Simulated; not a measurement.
# SiPdPt3: one candidate of a structure search, part 2 of 2

Where does this trial cell of SiPdPt3 go when cell and atoms are let free?

DFT PBE, scalar-relativistic, plane waves, PAW. Earlier steps stand in the parts before.

### Step 4. Spin check on a coarse mesh

input.yaml

```yaml
crystal:
  lattice:
    - [4.4880056507, 0.0, 0.0]
    - [0.0, 4.4880056507, 0.0]
    - [0.0, 0.0, 4.4880056507]
  atoms:
    - { symbol: Si, position: [0.0, 0.0, 0.0] }
    - { symbol: Pd, position: [0.5, 0.5, 0.5], spin: 1.0 }
    - { symbol: Pt, position: [0.0, 0.0, 0.5] }
    - { symbol: Pt, position: [0.0, 0.5, 0.0] }
    - { symbol: Pt, position: [0.5, 0.0, 0.0] }
basis:
  ecutwfc: 420
kpoints:
  mp_grid: { grid: [4, 4, 4] }
hamiltonian:
  xc: pbe
scf:
  occupations: { method: gaussian, width: 0.1 }
  lower_state_search: "off"
output:
  forces: true
  stress: true
  eigenvalues: true
  populations: true
magnetization:
  spin_polarized: true
```

Started as:

```console
> dft run input.yaml --threads 1 --pin off --max-ram 2560MiB --backend cpu --events-out ev --progress --plain --runs-dir out
```

Standard output (excerpt; [...] marks lines left out):

```text
[...]
SCF converged after 18 iterations
Magnetization: 0.0000 μB (38.0000 up, 38.0000 down)
Absolute magnetization: 0.0000 μB (∫|ρ↑−ρ↓|, with the PAW one-centre terms)
Spin contamination: 0.0000 ħ² per cell (⟨S²⟩ above its minimum at these occupations)
Per-site moments (μB) at R_I (Å): [(4.383533905233719e-7, 0.925651165456875), (1.7590809874250968e-5, 1.3090684322155743), (2.3675114221094637e-6, 0.925651165456875), (2.3675114212876588e-6, 0.925651165456875), (2.367511422043175e-6, 0.925651165456875)]
Free energy (F): -45176.269588 eV
[...]
E sigma→0 (E₀):  -45176.250718 eV
Entropy (-TS):   -0.037740 eV (-7.548 meV/atom)
Fermi energy:    15.242833 eV
[...]
--- Forces (eV/Å), atoms counted from 1 ---
  atom   1  Si    -0.00000000     0.00000000     0.00000000
  atom   2  Pd     0.00000000     0.00000000    -0.00000000
  atom   3  Pt     0.00000000     0.00000000    -0.00000000
  atom   4  Pt     0.00000000    -0.00000000    -0.00000000
  atom   5  Pt     0.00000000    -0.00000000     0.00000000
[...]
--- Stress (GPa, compression-positive) ---
        0.315421       0.000000       0.000000
        0.000000       0.315421       0.000000
        0.000000       0.000000       0.315421
  P = ⅓ Tr σ = 0.3154 GPa (3.154 kbar)
--- Band table (eV; the first three rows and the last of 20) ---
[...]
--- Löwdin populations: 5 sites ---
  site symbol       q [e]    m [muB]
     0     Si      4.1853     0.0000
     1     Pd     17.3946     0.0000
     2     Pt     17.9099     0.0000
     3     Pt     17.9099     0.0000
     4     Pt     17.9099     0.0000
  spilling = 0.009082 (of n_electrons = 76.000000)
```

Run time: 4.5 s. Hardware: 1 thread of Intel Xeon 6975P-C (Granite Rapids), shared host; peak memory 0.44 GiB.

Per atom:

```tsv
atom	Löwdin electrons
Si1	4.19
Pd2	17.39
Pt3	17.91
Pt4	17.91
Pt5	17.91
```

The Löwdin counts miss 0.69 of the 76 electrons, which the atomic orbitals do not span, so they are no charges.

The same cell is solved with trial moments on Pd. The largest site moment that stays is 0.00 μB and the cell's total 0.00 μB. The workflow keeps spin only above 0.25 μB on a site, so the next run goes without spin.

### Step 5. Full relaxation

The end of the coarse run is made exact in the group found at a tolerance of 0.06 Å and reduced to its primitive cell.

input.yaml

```yaml
crystal:
  lattice:
    - [4.4880056507, 0.0, 0.0]
    - [0.0, 4.4880056507, 0.0]
    - [0.0, 0.0, 4.4880056507]
  atoms:
    - { symbol: Si, position: [0.0, 0.0, 0.0] }
    - { symbol: Pd, position: [0.5, 0.5, 0.5] }
    - { symbol: Pt, position: [0.0, 0.0, 0.5] }
    - { symbol: Pt, position: [0.0, 0.5, 0.0] }
    - { symbol: Pt, position: [0.5, 0.0, 0.0] }
basis:
  ecutwfc: 420
kpoints:
  mp_grid: { grid: [8, 8, 8] }
hamiltonian:
  xc: pbe
scf:
  occupations: { method: gaussian, width: 0.1 }
output:
  forces: true
  stress: true
  eigenvalues: true
relax:
  adjacent_minimum: "off"
  f_tol: 0.01
  max_steps: 80
  cell: { stress_tol: 0.05 }
```

Started as:

```console
> dft run input.yaml --threads 1 --pin off --max-ram 2560MiB --backend cpu --events-out ev --progress --plain --runs-dir out
```

Standard output (excerpt; [...] marks lines left out):

```text
Warning: RAYON_NUM_THREADS=1 ignored (pool sized by the plan → 1); use --threads N
[...]
Pseudopotentials: kind: paw
Pseudopotential: Si, paw, valence charge 4, recommended cutoff 420 eV (normal), Si.paw
Pseudopotential: Pd, paw, valence charge 18, recommended cutoff 420 eV (normal), Pd.paw
Pseudopotential: Pt, paw, valence charge 18, recommended cutoff 420 eV (normal), Pt.paw
Functional definition: PBE
[...]
Crystal: 5 atoms, lattice volume = 90.398 Å³
Basis set: ecut = 420 eV, 1791 PW (Γ), exchange–correlation on 60×60×60 points (8 copies of the dense FFT grid, shifted against one another)
Bands: 46, of which v1, the nominal top of the filled ones, is band 38 counted from 1 (37 counted from 0)
Symmetry: 48 space group operations
Space group: Pm-3m (ITA 221), of the structure as read, at distance tolerance 4.5e-5 Å
k-points: 35 of 512
[...]
  atom   3  Pt     0.00000000     0.00000000     0.00000000
  atom   4  Pt     0.00000000    -0.00000000    -0.00000000
  atom   5  Pt     0.00000000    -0.00000000     0.00000000
[...]
--- Stress (GPa, compression-positive) ---
        0.042069       0.000000       0.000000
        0.000000       0.042069       0.000000
        0.000000       0.000000       0.042069
  P = ⅓ Tr σ = 0.0421 GPa (0.421 kbar)
--- Band table (eV; the first three rows and the last of 35) ---
[...]
--- Relaxed structure (1 steps of the walk, 1 accepted, 1 SCFs on fresh bases) ---
  F+E_penalty+E_count = -45176.30934082 eV   max|allowed force component| = 2.561e-29 eV/Å   (the final SCF, on the basis selected at the relaxed cell)
  cell:  # Å, volume = 90.3983 Å³
    - [4.4880056507, 0.0, 0.0]
    - [0.0, 4.4880056507, 0.0]
    - [0.0, 0.0, 4.4880056507]
  atoms:
    - { symbol: Si, position: [0.0, 0.0, 0.0] }
    - { symbol: Pd, position: [0.5, 0.5, 0.5] }
    - { symbol: Pt, position: [0.0, 0.0, 0.5] }
    - { symbol: Pt, position: [0.0, 0.5, 0.0] }
    - { symbol: Pt, position: [0.5, 0.0, 0.0] }
```

Wall time 7.4 s (1 thread of Intel Xeon 6975P-C (Granite Rapids), shared host); peak memory 0.48 GiB.

Step by step:

| step | E - E(step 1) (eV/cell) | largest force component (eV/Å) | pressure (GPa) | volume (Å³) |
| --- | --- | --- | --- | --- |
| 1 | 0.0000 | 0.0000 | 0.04 | 90.40 |
| 2 | 0.0000 | 0.0000 | 0.04 | 90.40 |

Step 1 is the start. Step 2 repeats the geometry before it on a plane-wave basis chosen anew for that cell, so its energy need not be comparable with the rows above.

|  | before | after | change |
| --- | --- | --- | --- |
| a (Å) | 4.488 | 4.488 | 0.0 % |
| b (Å) | 4.488 | 4.488 | 0.0 % |
| c (Å) | 4.488 | 4.488 | 0.0 % |
| volume (Å³/atom) | 18.08 | 18.08 | 0.0 % |
| shortest distance (Å) | 2.244 | 2.244 | 0.0 % |
| space group (0.01 Å) | Pm-3m | Pm-3m | same |

The run keeps the 48 symmetry operations of the start, so it could not have lowered the symmetry.

### Step 6. Changing settings: chi_scale 0.1

input.yaml, as its differences from that of step 5:

```diff
@@ -19,6 +19,7 @@
   occupations: { method: gaussian, width: 0.1 }
+  initial_density: { chi_scale: 0.1 }
 output:
   forces: true
+  eigenvalues: true
   stress: true
-  eigenvalues: true
 relax:
```

Started as:

```console
> dft run input.yaml --threads 1 --pin off --max-ram 2560MiB --backend cpu --events-out ev --progress --plain --runs-dir out
```

Standard output (excerpt; [...] marks lines left out):

```text
Warning: RAYON_NUM_THREADS=1 ignored (pool sized by the plan → 1); use --threads N
[...]
Pseudopotentials: kind: paw
Pseudopotential: Si, paw, valence charge 4, recommended cutoff 420 eV (normal), Si.paw
Pseudopotential: Pd, paw, valence charge 18, recommended cutoff 420 eV (normal), Pd.paw
Pseudopotential: Pt, paw, valence charge 18, recommended cutoff 420 eV (normal), Pt.paw
Functional definition: PBE
[...]
Crystal: 5 atoms, lattice volume = 90.398 Å³
Basis set: ecut = 420 eV, 1791 PW (Γ), exchange–correlation on 60×60×60 points (8 copies of the dense FFT grid, shifted against one another)
Bands: 46, of which v1, the nominal top of the filled ones, is band 38 counted from 1 (37 counted from 0)
Symmetry: 48 space group operations
Space group: Pm-3m (ITA 221), of the structure as read, at distance tolerance 4.5e-5 Å
k-points: 35 of 512
[...]
  atom   3  Pt     0.00000000    -0.00000000    -0.00000000
  atom   4  Pt     0.00000000    -0.00000000    -0.00000000
  atom   5  Pt     0.00000000    -0.00000000    -0.00000000
[...]
--- Stress (GPa, compression-positive) ---
        0.042069       0.000000       0.000000
       -0.000000       0.042069       0.000000
        0.000000       0.000000       0.042069
  P = ⅓ Tr σ = 0.0421 GPa (0.421 kbar)
--- Band table (eV; the first three rows and the last of 35) ---
[...]
--- Relaxed structure (1 steps of the walk, 1 accepted, 1 SCFs on fresh bases) ---
  F+E_penalty+E_count = -45176.30934082 eV   max|allowed force component| = 3.155e-29 eV/Å   (the final SCF, on the basis selected at the relaxed cell)
  cell:  # Å, volume = 90.3983 Å³
    - [4.4880056507, 0.0, 0.0]
    - [0.0, 4.4880056507, 0.0]
    - [0.0, 0.0, 4.4880056507]
  atoms:
    - { symbol: Si, position: [0.0, 0.0, 0.0] }
    - { symbol: Pd, position: [0.5, 0.5, 0.5] }
    - { symbol: Pt, position: [0.0, 0.0, 0.5] }
    - { symbol: Pt, position: [0.0, 0.5, 0.0] }
    - { symbol: Pt, position: [0.5, 0.0, 0.0] }
```

Wall time 8.5 s (1 thread of Intel Xeon 6975P-C (Granite Rapids), shared host); peak memory 0.47 GiB.

```tsv
run	ending	energy change	pressure (GPa)	gap (eV)	force (eV/Å)	cycles	time
step 5	converged	0	0.0	0.00	0.00	-	7.4 s
variant	converged	0.0 meV/atom	0.0	0.00	0.00	-	8.5 s
```

The changed start doesn't alter the result here (within 0.5 meV/atom).

### Step 7. What came out

This closing draws on all 2 parts. Changes of volume or cell count from the first structure of part 1.

| quantity | value |
| --- | --- |
| symmetry at the end (tolerance 0.05 Å) | space group Pm-3m (No. 221) |
| conventional cell | a = 4.488 Å, b = 4.488 Å, c = 4.488 Å, α = 90.00°, β = 90.00°, γ = 90.00° |
| volume | 18.08 Å³/atom |
| energy over the elements | +0.28 eV/atom |
| gap on the mesh | none (metal) |

In words: The space group Pm-3m (No. 221) is kept, and the volume per atom grows by 16.1 % from the first guess. With a positive formation energy it can't be a ground state. No finished test with a distortion of lower symmetry is shown, so the end may be a saddle point. Spin-orbit coupling is left out for Pt. Other magnetic orders were not searched.
